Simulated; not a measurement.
# Ba: single points about a listed cell, part 2 of 2

How do energy, forces, pressure and gap of Ba change under moves of single atoms, further strains and shifts, swapped elements, distortions that keep the symmetry, other functionals? Each case is one self-consistent run.

DFT PBEsol, scalar-relativistic, plane waves, PAW. Earlier steps stand in the parts before.

## Step 7: Another functional, on a distorted cell: r2SCAN

What differs from the listed cell: strain xx, yy, zz, yz, xz, xy = +3.0, +3.0, +3.0, +0.0, +0.0, +0.0 %.

Input file input.yaml:

```yaml
crystal:
  lattice:
    - [3.697874726, -2.591253581, 0.0]
    - [3.697874726, 2.591253581, 0.0]
    - [0.0, 0.0, 7.4024391146]
  atoms:
    - { symbol: Ba, position: [0.74677397, 0.25322603, 0.25] }
    - { symbol: Ba, position: [0.25322603, 0.74677397, 0.75] }
basis:
  ecutwfc: 500
kpoints:
  mp_grid: { grid: [10, 10, 6] }
hamiltonian:
  xc: r2scan
scf:
  occupations: { method: gaussian, width: 0.1 }
output:
  forces: true
  stress: true
  eigenvalues: true
  populations: true
```

The log of the run (excerpt; [...] marks lines left out):

```text
Warning: RAYON_NUM_THREADS=1 ignored (pool sized by the plan → 1); use --threads N
[...]
Pseudopotentials: kind: paw
Pseudopotential: Ba, paw, valence charge 10, recommended cutoff 500 eV (meta_gga), Ba.paw
Functional definition: r2SCAN
[...]
Crystal: 2 atoms, lattice volume = 141.862 Å³
Basis set: ecut = 500 eV, 3631 PW (Γ), exchange–correlation on 144×144×216 points (64 copies of the dense FFT grid, shifted against one another)
Bands: 14, of which v1, the nominal top of the filled ones, is band 10 counted from 1 (9 counted from 0)
Symmetry: 8 space group operations
Space group: Cmcm (ITA 63), of the structure as read, at distance tolerance 5.2e-5 Å
k-points: 124 of 600
[...]
SCF iter   1: F=—  HF=-11928.831904 eV  |F-HF|=—  |Δ(HF+E_count)|=         —  Δρ=2.72e-3  dr2=1.96e-2  dr2_τ=1.86e-3  ethr=1.77e-3  ⟨swp⟩=6.7  Hψ=11761  notcnv=0
[...]
SCF iter   7: F=-11928.899873 eV  HF=-11928.899873 eV  |F-HF|=6.28e-9  |Δ(HF+E_count)|=   9.61e-8  Δρ=1.34e-6  dr2=3.91e-9  dr2_τ=1.23e-10  ethr=5.00e-10  ⟨swp⟩=6.0  Hψ=8799  notcnv=0
[...]
SCF converged after 7 iterations
Free energy (F): -11928.899873 eV
[...]
E sigma→0 (E₀):  -11928.893961 eV
Entropy (-TS):   -0.011824 eV (-5.912 meV/atom)
Fermi energy:    5.055795 eV
[...]
--- Forces (eV/Å), atoms counted from 1 ---
  atom   1  Ba     0.00000000    -0.01918175     0.00000000
  atom   2  Ba     0.00000000     0.01918175     0.00000000
[...]
--- Stress (GPa, compression-positive) ---
       -0.654704       0.000000       0.000000
        0.000000      -0.596132       0.000000
        0.000000       0.000000      -0.646732
  P = ⅓ Tr σ = -0.6325 GPa (-6.325 kbar)
--- Band table (eV; the first three rows and the last of 124) ---
  k-point 0: bands = ["-25.0482", "-25.0206", "-9.9723", "-9.7497", "-9.6506", "-9.6502", "-9.6498", "-9.6496", "2.2563", "4.2601", "5.9035", "5.9875", "7.0231", "7.0729"]
[...]
--- Löwdin populations: 2 sites ---
  site symbol       q [e]
     0     Ba      9.4289
     1     Ba      9.4289
  spilling = 0.057112 (of n_electrons = 20.000000)
```

It took 36 s on 1 thread of an Arm CPU, shared host; peak memory 0.79 GiB.

Site by site:

| atom | Löwdin electrons |
| --- | --- |
| Ba1 | 9.43 |
| Ba2 | 9.43 |

The Löwdin counts miss 1.14 of the 20 electrons, which the atomic orbitals do not span, so they are no charges.

## Step 8: A distortion that keeps the symmetry

The change: strain xx, yy, zz, yz, xz, xy = +0.6, -2.2, +0.9, +0.0, +0.0, +0.0 %; atoms moved by 0.06 Å root mean square, at most 0.06 Å.

Input file input.yaml:

```yaml
crystal:
  lattice:
    - [3.6150843415, -2.4610289561, 0.0]
    - [3.6150843415, 2.4610289561, 0.0]
    - [0.0, 0.0, 7.2555464916]
  atoms:
    - { symbol: Ba, position: [0.7586933747, 0.2413066253, 0.25] }
    - { symbol: Ba, position: [0.2413066253, 0.7586933747, 0.75] }
basis:
  ecutwfc: 420
kpoints:
  mp_grid: { grid: [10, 10, 6] }
hamiltonian:
  xc: pbesol
scf:
  occupations: { method: gaussian, width: 0.1 }
output:
  forces: true
  stress: true
  eigenvalues: true
```

The log of the run (excerpt; [...] marks lines left out):

```text
Warning: RAYON_NUM_THREADS=1 ignored (pool sized by the plan → 1); use --threads N
[...]
Pseudopotentials: kind: paw
Pseudopotential: Ba, paw, valence charge 10, recommended cutoff 420 eV (normal), Ba.paw
Functional definition: PBEsol
[...]
Crystal: 2 atoms, lattice volume = 129.103 Å³
Basis set: ecut = 420 eV, 2525 PW (Γ), exchange–correlation on 60×60×100 points (8 copies of the dense FFT grid, shifted against one another)
Bands: 14, of which v1, the nominal top of the filled ones, is band 10 counted from 1 (9 counted from 0)
Symmetry: 8 space group operations
Space group: Cmcm (ITA 63), of the structure as read, at distance tolerance 5.1e-5 Å
k-points: 124 of 600
[...]
SCF iter   1: F=—  HF=-11725.185361 eV  |F-HF|=—  |Δ(HF+E_count)|=         —  Δρ=1.58e-3  dr2=2.82e-3  ethr=1.77e-3  ⟨swp⟩=6.3  Hψ=11441  notcnv=0
[...]
SCF iter   6: F=-11725.185542 eV  HF=-11725.185542 eV  |F-HF|=1.60e-9  |Δ(HF+E_count)|=   8.23e-8  Δρ=1.46e-6  dr2=2.81e-9  ethr=3.66e-10  ⟨swp⟩=3.9  Hψ=9254  notcnv=0
[...]
SCF converged after 6 iterations
Free energy (F): -11725.185542 eV
[...]
E sigma→0 (E₀):  -11725.179463 eV
Entropy (-TS):   -0.012157 eV (-6.078 meV/atom)
Fermi energy:    5.530608 eV
[...]
--- Forces (eV/Å), atoms counted from 1 ---
  atom   1  Ba     0.00000000     0.05495134     0.00000000
  atom   2  Ba    -0.00000000    -0.05495134     0.00000000
[...]
--- Stress (GPa, compression-positive) ---
       -0.862472       0.000000      -0.000000
        0.000000      -0.706052       0.000000
       -0.000000       0.000000      -0.915037
  P = ⅓ Tr σ = -0.8279 GPa (-8.279 kbar)
--- Band table (eV; the first three rows and the last of 124) ---
  k-point 0: bands = ["-23.3525", "-23.3147", "-8.7224", "-8.4170", "-8.2918", "-8.2901", "-8.2899", "-8.2845", "2.7961", "4.6398", "6.3963", "6.6259", "7.1804", "7.4056"]
[...]
```

Wall time 12 s (1 thread of an Arm CPU, shared host); peak memory 0.47 GiB.

## Step 9: A change within the space group

Against the listed cell: strain xx, yy, zz, yz, xz, xy = +0.2, +2.1, +4.1, +0.0, +0.0, +0.0 %; atoms moved by 0.15 Å root mean square, at most 0.15 Å.

Input file input.yaml:

```yaml
crystal:
  lattice:
    - [3.5979156631, -2.5691299928, 0.0]
    - [3.5979156631, 2.5691299928, 0.0]
    - [0.0, 0.0, 7.4864907428]
  atoms:
    - { symbol: Ba, position: [0.7765724816, 0.2234275184, 0.25] }
    - { symbol: Ba, position: [0.2234275184, 0.7765724816, 0.75] }
basis:
  ecutwfc: 420
kpoints:
  mp_grid: { grid: [10, 10, 6] }
hamiltonian:
  xc: pbesol
scf:
  occupations: { method: gaussian, width: 0.1 }
output:
  forces: true
  stress: true
  eigenvalues: true
```

The log of the run (excerpt; [...] marks lines left out):

```text
Warning: RAYON_NUM_THREADS=1 ignored (pool sized by the plan → 1); use --threads N
[...]
Pseudopotentials: kind: paw
Pseudopotential: Ba, paw, valence charge 10, recommended cutoff 420 eV (normal), Ba.paw
Functional definition: PBEsol
[...]
Crystal: 2 atoms, lattice volume = 138.403 Å³
Basis set: ecut = 420 eV, 2729 PW (Γ), exchange–correlation on 60×60×108 points (8 copies of the dense FFT grid, shifted against one another)
Bands: 14, of which v1, the nominal top of the filled ones, is band 10 counted from 1 (9 counted from 0)
Symmetry: 8 space group operations
Space group: Cmcm (ITA 63), of the structure as read, at distance tolerance 5.2e-5 Å
k-points: 124 of 600
[...]
SCF iter   1: F=—  HF=-11725.100865 eV  |F-HF|=—  |Δ(HF+E_count)|=         —  Δρ=1.44e-3  dr2=2.21e-3  ethr=1.77e-3  ⟨swp⟩=6.4  Hψ=11584  notcnv=0
[...]
SCF iter   6: F=-11725.101272 eV  HF=-11725.101272 eV  |F-HF|=7.84e-10  |Δ(HF+E_count)|=   6.02e-8  Δρ=1.66e-6  dr2=5.91e-9  ethr=3.72e-10  ⟨swp⟩=4.0  Hψ=9324  notcnv=0
[...]
SCF converged after 6 iterations
Free energy (F): -11725.101272 eV
[...]
E sigma→0 (E₀):  -11725.094924 eV
Entropy (-TS):   -0.012695 eV (-6.347 meV/atom)
Fermi energy:    5.047677 eV
[...]
--- Forces (eV/Å), atoms counted from 1 ---
  atom   1  Ba     0.00000000     0.15301432     0.00000000
  atom   2  Ba     0.00000000    -0.15301432    -0.00000000
[...]
--- Stress (GPa, compression-positive) ---
       -0.947840       0.000000      -0.000000
        0.000000      -1.261031      -0.000000
       -0.000000      -0.000000      -1.543345
  P = ⅓ Tr σ = -1.2507 GPa (-12.507 kbar)
--- Band table (eV; the first three rows and the last of 124) ---
  k-point 0: bands = ["-23.9785", "-23.9525", "-9.2825", "-9.0355", "-8.9525", "-8.9458", "-8.9364", "-8.9359", "2.3539", "4.1752", "5.7621", "5.9167", "6.6133", "6.6651"]
[...]
```

Wall time 14 s (1 thread of an Arm CPU, shared host); peak memory 0.48 GiB.

## Step 10: One atom moved

What differs from the listed cell: atom 1 (Ba) moved by 0.04 Å.

Input file input.yaml:

```yaml
crystal:
  lattice:
    - [3.59177373, -2.51690423, 0.0]
    - [3.59177373, 2.51690423, 0.0]
    - [0.0, 0.0, 7.19004518]
  atoms:
    - { symbol: Ba, position: [0.748513814, 0.2428637052, 0.2516314223] }
    - { symbol: Ba, position: [0.25322603, 0.74677397, 0.75] }
basis:
  ecutwfc: 420
kpoints:
  mp_grid: { grid: [10, 10, 6] }
hamiltonian:
  xc: pbesol
scf:
  occupations: { method: gaussian, width: 0.1 }
output:
  forces: true
  stress: true
  eigenvalues: true
  populations: true
```

The log of the run (excerpt; [...] marks lines left out):

```text
Warning: RAYON_NUM_THREADS=1 ignored (pool sized by the plan → 1); use --threads N
[...]
Pseudopotentials: kind: paw
Pseudopotential: Ba, paw, valence charge 10, recommended cutoff 420 eV (normal), Ba.paw
Functional definition: PBEsol
[...]
Crystal: 2 atoms, lattice volume = 129.998 Å³
Basis set: ecut = 420 eV, 2537 PW (Γ), exchange–correlation on 60×60×100 points (8 copies of the dense FFT grid, shifted against one another)
Bands: 14, of which v1, the nominal top of the filled ones, is band 10 counted from 1 (9 counted from 0)
Symmetry: 2 space group operations
Space group: P-1 (ITA 2), of the structure as read, at distance tolerance 5.1e-5 Å
k-points: 304 of 600
[...]
SCF iter   1: F=—  HF=-11725.184713 eV  |F-HF|=—  |Δ(HF+E_count)|=         —  Δρ=1.57e-3  dr2=2.78e-3  ethr=1.77e-3  ⟨swp⟩=6.3  Hψ=28033  notcnv=0
[...]
SCF iter   6: F=-11725.184905 eV  HF=-11725.184905 eV  |F-HF|=1.73e-9  |Δ(HF+E_count)|=   8.12e-8  Δρ=1.39e-6  dr2=2.21e-9  ethr=3.43e-10  ⟨swp⟩=3.9  Hψ=22695  notcnv=0
[...]
SCF converged after 6 iterations
Free energy (F): -11725.184905 eV
[...]
E sigma→0 (E₀):  -11725.178879 eV
Entropy (-TS):   -0.012051 eV (-6.025 meV/atom)
Fermi energy:    5.477899 eV
[...]
--- Forces (eV/Å), atoms counted from 1 ---
  atom   1  Ba     0.00373728    -0.00132677    -0.01384855
  atom   2  Ba    -0.00373728     0.00132677     0.01384855
[...]
--- Stress (GPa, compression-positive) ---
       -0.888345       0.000089      -0.000174
        0.000089      -0.849274       0.000063
       -0.000174       0.000063      -0.896315
  P = ⅓ Tr σ = -0.8780 GPa (-8.780 kbar)
--- Band table (eV; the first three rows and the last of 304) ---
  k-point 0: bands = ["-23.4139", "-23.3764", "-8.7763", "-8.4893", "-8.3561", "-8.3560", "-8.3558", "-8.3554", "2.7497", "4.6101", "6.2183", "6.6235", "7.2433", "7.2947"]
[...]
--- Löwdin populations: 2 sites ---
  site symbol       q [e]
     0     Ba      9.4329
     1     Ba      9.4329
  spilling = 0.056710 (of n_electrons = 20.000000)
```

It took 38 s on 1 thread of an Arm CPU, shared host; peak memory 0.68 GiB.

Per atom:

| atom | Löwdin electrons |
| --- | --- |
| Ba1 | 9.43 |
| Ba2 | 9.43 |

The Löwdin counts miss 1.13 of the 20 electrons, which the atomic orbitals do not span, so they are no charges.

## Step 11: Summary of results

This closing draws on all 2 parts.

| step | case | energy (meV/atom) | pressure (GPa) | largest force (eV/Å) | gap on the mesh (eV) |
| --- | --- | --- | --- | --- | --- |
| 3 | substitution of an element, cell strained: Ba → Mg | n/a | -5.9 | 0.01 | 0.00 |
| 4 | a distortion that keeps the symmetry | +0.0 | -1.5 | 0.21 | 0.00 |
| 5 | a distortion of lower symmetry | -40.1 | -0.7 | 0.36 | 0.00 |
| 6 | a single atom displaced | -82.2 | -0.9 | 0.07 | 0.00 |
| 7 | another functional, on a distorted cell: r2SCAN | n/a | -0.6 | 0.02 | 0.00 |
| 8 | a distortion that keeps the symmetry | -83.6 | -0.8 | 0.05 | 0.00 |
| 9 | a change within the space group | -41.3 | -1.3 | 0.15 | 0.00 |
| 10 | one atom moved | -83.3 | -0.9 | 0.01 | 0.00 |

Energies are counted from step 4, with the smearing taken to zero. Other atoms or functionals have another zero of energy (n/a). A gap of 0.00 means none on the mesh at this level.

What this shows: Among the distorted cells of the listed formula and level the largest force, 0.36 eV/Å, comes in step 5, shared by 2 atoms. The pressure is -0.7 GPa in the smallest cell and -1.5 GPa in the largest; between them shape and moved atoms count too. The distorted cells of the listed formula and level show no gap on the mesh.
